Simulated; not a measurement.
**GaPHS (doublet): correlated methods under varied settings at a displaced geometry (v1)**

What do other methods and options give for GaPHS (doublet) at this geometry, and how long do they take?

Method: the settings change from run to run; program: unnamed code, Gaussian basis.

28 further runs of the same task are left out: 2 for a known fault of the program, 12 that didn't finish, 14 set aside as unsound or not needed.

**1. What is computed**

The geometry is a PBE0/def2-TZVP stationary point (not a proven minimum) with its atoms shifted at random (size 0.040 Å). No spin-orbit coupling is included. The filled d shell of Ga may be among the frozen orbitals whatever the setting's name suggests; the logs give the count.

4 atoms, charge 0, spin multiplicity 2.

Atoms are counted from 1 here; the program's logs count them from 0.

Bond lengths: P1–Ga2 2.279 Å, P1–H4 1.409 Å, Ga2–S3 2.063 Å. Angles: Ga2–P1–H4 88.7°, P1–Ga2–S3 178.6°.

**2. BCCD on ROHF/cc-pVDZ**

Contents of in.yaml:

```yaml
crystal:
  periodic: [false, false, false]
  atoms:
    - {symbol: P, position_ang: [0.002334, -0.401323, 1.652460]}
    - {symbol: Ga, position_ang: [0.001513, -0.337810, -0.625273]}
    - {symbol: S, position_ang: [0.049464, -0.267135, -2.686935]}
    - {symbol: H, position_ang: [-0.053311, 1.006268, 1.659749]}
basis:
  gaussian: {orbitals: cc-pVDZ}
magnetization: {spin_polarized: false, initial_magnetization: 1}
correlation: {method: bccd, electrons: outside_noble_gas}
scf: {lower_state_search: light}
```

On the command line:

```console
$ dft run in.yaml --threads 1 --pin off --events-out ev --progress --plain --max-ram 2393MiB
```

The log of the run, cut to the lines that bear on the results:

```text
Functional definition: HF
  name "HF"
  cite "Fock, Z. Phys. 61, 126 (1930) doi:10.1007/BF01340294"
  parent pbe
[...]
754 factors; integrals over basis functions are off by at most 8.8e-4 eV
[...]
mean field -72439.10804916 eV, -2662.0881198157 hartree, gradient 3.3e-6 eV, S^2 0.750000; 7 other end points of the search recorded, 0 dependent functions left out
[...]
determinant -72439.10804916 eV, -2662.0881198157 hartree, with singles and doubles -72447.72299758 eV, -2662.4047133308 hartree
determinant -72438.03302834 eV, -2662.0486135294 hartree, with singles and doubles -72447.34237661 eV, -2662.3907257680 hartree
determinant -72438.00151417 eV, -2662.0474554050 hartree, with singles and doubles -72447.50946067 eV, -2662.3968659941 hartree
determinant -72436.98828975 eV, -2662.0102200941 hartree, with singles and doubles -72445.79957836 eV, -2662.3340289780 hartree
determinant -72439.10804916 eV, -2662.0881198157 hartree, with singles and doubles -72447.72827270 eV, -2662.4049071878 hartree
determinant -72438.03302834 eV, -2662.0486135294 hartree, with singles and doubles -72447.55075832 eV, -2662.3983836545 hartree
determinant -72438.00151417 eV, -2662.0474554050 hartree, with singles and doubles -72447.62674159 eV, -2662.4011759885 hartree
24 core orbitals not correlated: weight in the atoms' cores, before any rotation towards them, 0.992 or more for the frozen orbitals, at most 0.006 for the correlated occupied ones
reference -72439.10804916 eV, -2662.0881198157 hartree; 8, 7 occupied and 36, 37 virtual orbitals, 754 factors
second order -7.61130335 eV of doubles, -0.06699952 eV of singles
cycle   1  -8.57881683 eV  change    4.1e-2 eV  update   2.9e-2
[...]
cycle  12  -8.58768614 eV  change    1.5e-6 eV  update   1.2e-5
Total energy: -72447.69573530 eV, -2662.4037114605 hartree
```

Run time: 40 s. Hardware: 1 thread of Arm Neoverse N1, shared host.

From the report: correlation -8.5877 eV; largest double amplitude 0.05.

**3. CCSD(T) on ROHF/cc-pVDZ**

Edit in.yaml of step 2 so:

```diff
@@ -10,3 +10,4 @@
 magnetization: {spin_polarized: false, initial_magnetization: 1}
-correlation: {method: bccd, electrons: outside_noble_gas}
+correlation: {method: ccsd_t, electrons: outside_noble_gas}
+accuracy: high
 scf: {lower_state_search: light}
```

Launched as before.

The log of the run, cut to the lines that bear on the results:

```text
Functional definition: HF
  name "HF"
  cite "Fock, Z. Phys. 61, 126 (1930) doi:10.1007/BF01340294"
  parent pbe
[...]
1422 factors; integrals over basis functions are off by at most 4.4e-9 eV
[...]
mean field -72439.10828869 eV, -2662.0881286182 hartree, gradient 3.0e-8 eV, S^2 0.750000; 7 other end points of the search recorded, 0 dependent functions left out
[...]
determinant -72439.10828869 eV, -2662.0881286182 hartree, with singles and doubles -72447.72326016 eV, -2662.4047229804 hartree
determinant -72438.03326797 eV, -2662.0486223355 hartree, with singles and doubles -72447.34261789 eV, -2662.3907346351 hartree
determinant -72438.00174990 eV, -2662.0474640677 hartree, with singles and doubles -72447.50969803 eV, -2662.3968747168 hartree
determinant -72436.98853387 eV, -2662.0102290653 hartree, with singles and doubles -72445.79984805 eV, -2662.3340388890 hartree
determinant -72439.10828869 eV, -2662.0881286182 hartree, with singles and doubles -72447.72853483 eV, -2662.4049168208 hartree
determinant -72438.03326797 eV, -2662.0486223355 hartree, with singles and doubles -72447.55101919 eV, -2662.3983932415 hartree
determinant -72438.00174990 eV, -2662.0474640677 hartree, with singles and doubles -72447.62698155 eV, -2662.4011848066 hartree
24 core orbitals not correlated: weight in the atoms' cores, before any rotation towards them, 0.992 or more for the frozen orbitals, at most 0.006 for the correlated occupied ones
reference -72439.10828869 eV, -2662.0881286182 hartree; 8, 7 occupied and 36, 37 virtual orbitals, 1422 factors
second order -7.61133543 eV of doubles, -0.06699967 eV of singles
cycle   1  -8.62025179 eV  change   -5.7e-6 eV  update   2.5e-6
[...]
cycle  17  -8.62025233 eV  change  -5.2e-10 eV  update  9.4e-10
perturbative correction -0.37574591 eV, -0.0138084074 hartree
Total energy: -72448.10428692 eV, -2662.4187254556 hartree
```

Run time: 66 s. Hardware: 1 thread of Arm Neoverse N1, shared host; peak memory 0.27 GiB.

From the report: correlation -8.9960 eV; T1 0.033; largest double amplitude 0.05.

**4. MP2 on UHF/cc-pVDZ**

Edit in.yaml of step 3 so:

```diff
@@ -9,5 +9,4 @@
   gaussian: {orbitals: cc-pVDZ}
-magnetization: {spin_polarized: false, initial_magnetization: 1}
-correlation: {method: ccsd_t, electrons: outside_noble_gas}
-accuracy: high
-scf: {lower_state_search: light}
+magnetization: {spin_polarized: true, initial_magnetization: 1}
+hamiltonian: {pseudopotentials: {relativity: scalar}}
+correlation: {method: mp2, electrons: valence}
```

The command is unchanged.

The log of the run, cut to the lines that bear on the results:

```text
Functional definition: HF
  name "HF"
  cite "Fock, Z. Phys. 61, 126 (1930) doi:10.1007/BF01340294"
  parent pbe
[...]
754 factors; integrals over basis functions are off by at most 8.8e-4 eV
[...]
mean field -72894.36690497 eV, -2678.8185741810 hartree, gradient 2.7e-6 eV, S^2 0.765759; 6 other end points of the search recorded, 0 dependent functions left out
19 core orbitals not correlated: weight in the atoms' cores, before any rotation towards them, 1.000 or more for the frozen orbitals, at most 0.000 for the correlated occupied ones
reference -72894.36690497 eV, -2678.8185741810 hartree; 13, 12 occupied and 36, 37 virtual orbitals, 754 factors
second order -8.12699386 eV of doubles, -0.00000000 eV of singles
Total energy: -72902.49389882 eV, -2679.1172356966 hartree
Relativity: scalar
```

Wall time 9.5 s (1 thread of Arm Neoverse N1, shared host).

From the report: ⟨S²⟩ of the determinant 0.766 (pure doublet: 0.75).

**5. BCCD(T) on ROHF/cc-pVDZ**

Edit in.yaml of step 4 so:

```diff
@@ -9,4 +9,5 @@
   gaussian: {orbitals: cc-pVDZ}
-magnetization: {spin_polarized: true, initial_magnetization: 1}
-hamiltonian: {pseudopotentials: {relativity: scalar}}
-correlation: {method: mp2, electrons: valence}
+magnetization: {spin_polarized: false, initial_magnetization: 1}
+correlation: {method: bccd_t, electrons: outside_noble_gas}
+accuracy: high
+output: {forces: true}
```

Same command.

The log of the run, cut to the lines that bear on the results:

```text
Functional definition: HF
  name "HF"
  cite "Fock, Z. Phys. 61, 126 (1930) doi:10.1007/BF01340294"
  parent pbe
[...]
1422 factors; integrals over basis functions are off by at most 4.4e-9 eV
[...]
mean field -72439.10828869 eV, -2662.0881286182 hartree, gradient 3.0e-8 eV, S^2 0.750000; 7 other end points of the search recorded, 0 dependent functions left out
[...]
determinant -72439.10828869 eV, -2662.0881286182 hartree, with singles and doubles -72447.72326016 eV, -2662.4047229804 hartree
determinant -72438.03326797 eV, -2662.0486223355 hartree, with singles and doubles -72447.34261789 eV, -2662.3907346351 hartree
determinant -72438.00174990 eV, -2662.0474640677 hartree, with singles and doubles -72447.50969803 eV, -2662.3968747168 hartree
determinant -72436.98853387 eV, -2662.0102290653 hartree, with singles and doubles -72445.79984805 eV, -2662.3340388890 hartree
[...]
24 core orbitals not correlated: weight in the atoms' cores, before any rotation towards them, 0.992 or more for the frozen orbitals, at most 0.006 for the correlated occupied ones
reference -72439.10828869 eV, -2662.0881286182 hartree; 8, 7 occupied and 36, 37 virtual orbitals, 1422 factors
second order -7.61133543 eV of doubles, -0.06699967 eV of singles
cycle   1  -8.57884055 eV  change    4.1e-2 eV  update   2.9e-2
[...]
cycle  27  -8.58770860 eV  change   5.8e-10 eV  update   1.8e-9
perturbative correction -0.40862387 eV, -0.0150166504 hartree
[...]
Total energy: -72448.10462116 eV, -2662.4187377386 hartree
Atom 0 at     0.002334    -0.401323     1.652460 Å, force     0.014899    -0.701323     0.579637 eV/Å
Atom 1 at     0.001513    -0.337810    -0.625273 Å, force     0.028622     0.035160    -0.713485 eV/Å
Atom 2 at     0.049464    -0.267135    -2.686935 Å, force    -0.015690    -0.023003     0.092926 eV/Å
Atom 3 at    -0.053311     1.006268     1.659749 Å, force    -0.027831     0.689166     0.040923 eV/Å
Dipole moment:    -0.022219     0.077286     0.735673 e Å
```

It took 2 min on 1 thread of Arm Neoverse N1, shared host; peak memory 0.53 GiB.

From the report: correlation -8.9963 eV; largest double amplitude 0.05.

**6. MRCISD+Q(relaxed)(1,5)/STO-3G**

Edit in.yaml of step 5 so:

```diff
@@ -8,6 +8,4 @@
 basis:
-  gaussian: {orbitals: cc-pVDZ}
+  gaussian: {orbitals: STO-3G}
 magnetization: {spin_polarized: false, initial_magnetization: 1}
-correlation: {method: bccd_t, electrons: outside_noble_gas}
-accuracy: high
-output: {forces: true}
+correlation: {method: fic_mrcisd_q_relaxed, electrons: valence, active_space: {window: {electrons: 1, orbitals: 5}}}
```

Same command.

The log of the run, cut to the lines that bear on the results:

```text
Functional definition: HF
  name "HF"
  cite "Fock, Z. Phys. 61, 126 (1930) doi:10.1007/BF01340294"
  parent pbe
[...]
382 factors; integrals over basis functions are off by at most 2.7e-5 eV
[...]
mean field -71609.99366912 eV, -2631.6187283430 hartree, gradient 9.4e-7 eV, S^2 0.750000; 12 other end points of the search recorded, 0 dependent functions left out
reference -71609.99366912 eV, -2631.6187283430 hartree; 32, 31 occupied and 5, 6 virtual orbitals, 382 factors
state -71609.99366912 eV, -2631.6187283430 hartree
contracted CI cycle   1: correlation 0.00000000 eV, 0.0000000000 hartree, residual 1.12e1 eV
contracted CI cycle   2: correlation -3.64445187 eV, -0.1339311359 hartree, residual 2.95e0 eV
contracted CI cycle   3: correlation -3.98365747 eV, -0.1463967119 hartree, residual 1.25e0 eV
contracted CI cycle   4: correlation -4.05030151 eV, -0.1488458349 hartree, residual 5.38e-1 eV
[...]
contracted CI cycle   9: correlation -4.44231620 eV, -0.1632521091 hartree, residual 4.83e-2 eV
contracted CI cycle  10: correlation -4.44241254 eV, -0.1632556497 hartree, residual 2.41e-2 eV
contracted CI cycle  11: correlation -4.44243686 eV, -0.1632565434 hartree, residual 1.13e-2 eV
contracted CI cycle  12: correlation -4.44244128 eV, -0.1632567059 hartree, residual 5.01e-3 eV
contracted CI cycle  13: correlation -4.44244228 eV, -0.1632567425 hartree, residual 2.84e-3 eV
contracted CI cycle  14: correlation -4.44244262 eV, -0.1632567551 hartree, residual 1.60e-3 eV
contracted CI cycle  15: correlation -4.44244273 eV, -0.1632567590 hartree, residual 8.13e-4 eV
state -71608.34263540 eV, -2631.5580539732 hartree; corrected -71613.86567455 eV, -2631.7610219181 hartree
state -71609.99366912 eV, -2631.6187283430 hartree; corrected -71614.79419519 eV, -2631.7951444222 hartree
WARN: 4 active orbitals are nearly empty or full. The corrections depend on them more than the energy does, and are more stable in an active space without them
Total energy: -71614.79419519 eV, -2631.7951444222 hartree
```

Wall time 21 s (1 thread of Arm Neoverse N1, shared host).

From the report: 5 determinants; active occupations 1.00, 0.00, 0.00, 0.00, 0.00. The report marks this result as in doubt.

**7. The runs in one table**

Where basis and cores are those of an earlier UCCSDT(Q)/cc-pVDZ run (-72448.1943 eV), and the state is the same kind, the miss against it is given. † marks a result that the program doubts.

| level | correlated | functions | energy (eV) | from UCCSDT(Q) (meV) | time |
| --- | --- | --- | --- | --- | --- |
| BCCD on ROHF/cc-pVDZ | outside noble gas | 68 | -72447.6957 | 498.5 | 40 s |
| CCSD(T) on ROHF/cc-pVDZ | outside noble gas | 68 | -72448.1043 | 90.0 | 66 s |
| MP2 on UHF/cc-pVDZ (relativity set) | valence | 68 | -72902.4939 |  | 9.5 s |
| BCCD(T) on ROHF/cc-pVDZ | outside noble gas | 68 | -72448.1046 | 89.7 | 2 min |
| MRCISD+Q(relaxed)(1,5)/STO-3G † | valence | 37 | -71614.7942 |  | 21 s |

**8. Outcome**

```
quantity                                       value
    runs                                           5
quickest  MP2 on UHF/cc-pVDZ (relativity set), 9.5 s
 slowest              BCCD(T) on ROHF/cc-pVDZ, 2 min
```

**Reading.** Total energies in different bases, with other cores or another treatment of relativity can't be set against each other. BCCD(T) on ROHF/cc-pVDZ took 13 times as long as MP2 on UHF/cc-pVDZ (relativity set); the jobs differ in more than the method. Among the correlated runs with a miss given, it spans +90 to +499 meV.
